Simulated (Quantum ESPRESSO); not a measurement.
## TcB under changes of volume

One of the cells (10.644 Å³/atom); the others are scaled copies at fixed shape and fractional positions:

```xyz
4
Lattice="2.8754 0.0000 0.0000 -1.4377 2.4902 0.0000 0.0000 0.0000 5.9459" Properties=species:S:1:pos:R:3 pbc="T T T"
Tc    0.0000    0.0000    2.9729
Tc    0.0000    0.0000    0.0000
B     0.0000    1.6601    1.4865
B     1.4377    0.8301    4.4594
```

The cell comes from a database or a generator and needn't be the stable form of this composition.

- Program: Quantum ESPRESSO 7.5
- Functional: PBE
- Potentials or basis: SSSP 1.3 efficiency PBE
- Cutoff: 816 eV
- Density cutoff: 5987 eV
- k mesh: 11 × 11 × 5
- Occupations: fermi-dirac, width 0.05 eV
- Spin: no spin polarisation

```csv
volume (Å³/atom),energy over the lowest point (meV/atom),pressure (GPa)
10.005,32.07,19.0
10.218,12.00,11.3
10.431,1.63,4.3
10.644,0.00,-1.9
10.857,?,?
11.069,19.49,-12.5
11.282,39.10,-17.0
```

Q: What does the run at 10.857 Å³/atom give?

A: Energy over the lowest point 6.22 meV/atom; pressure -7.5 GPa.

Worked out: A Birch-Murnaghan fit of order 3 (a polynomial in V^(-2/3)) to the other rows has its minimum at 10.58 Å³/atom with B0 = V·E''(V) = 303 GPa and B' = 4.3 at fixed shape and positions, which overstates the stiffness. It gives 6.25 meV/atom at 10.857 Å³/atom, against the run's 6.22, and -dE/dV = -7.4 GPa, against -7.5.

Energies are extrapolated to zero smearing.

Timing: 7 timed runs behind this (PBE single point; inputs of 4 atoms) took 29 to 33 s of wall time each (median 32 s), on one thread of Intel Xeon Platinum 8488C (Sapphire Rapids). Launch command: `OMP_NUM_THREADS=1 pw.x -in pw.in > pw.out`. The hosts were shared, so the times are rough.
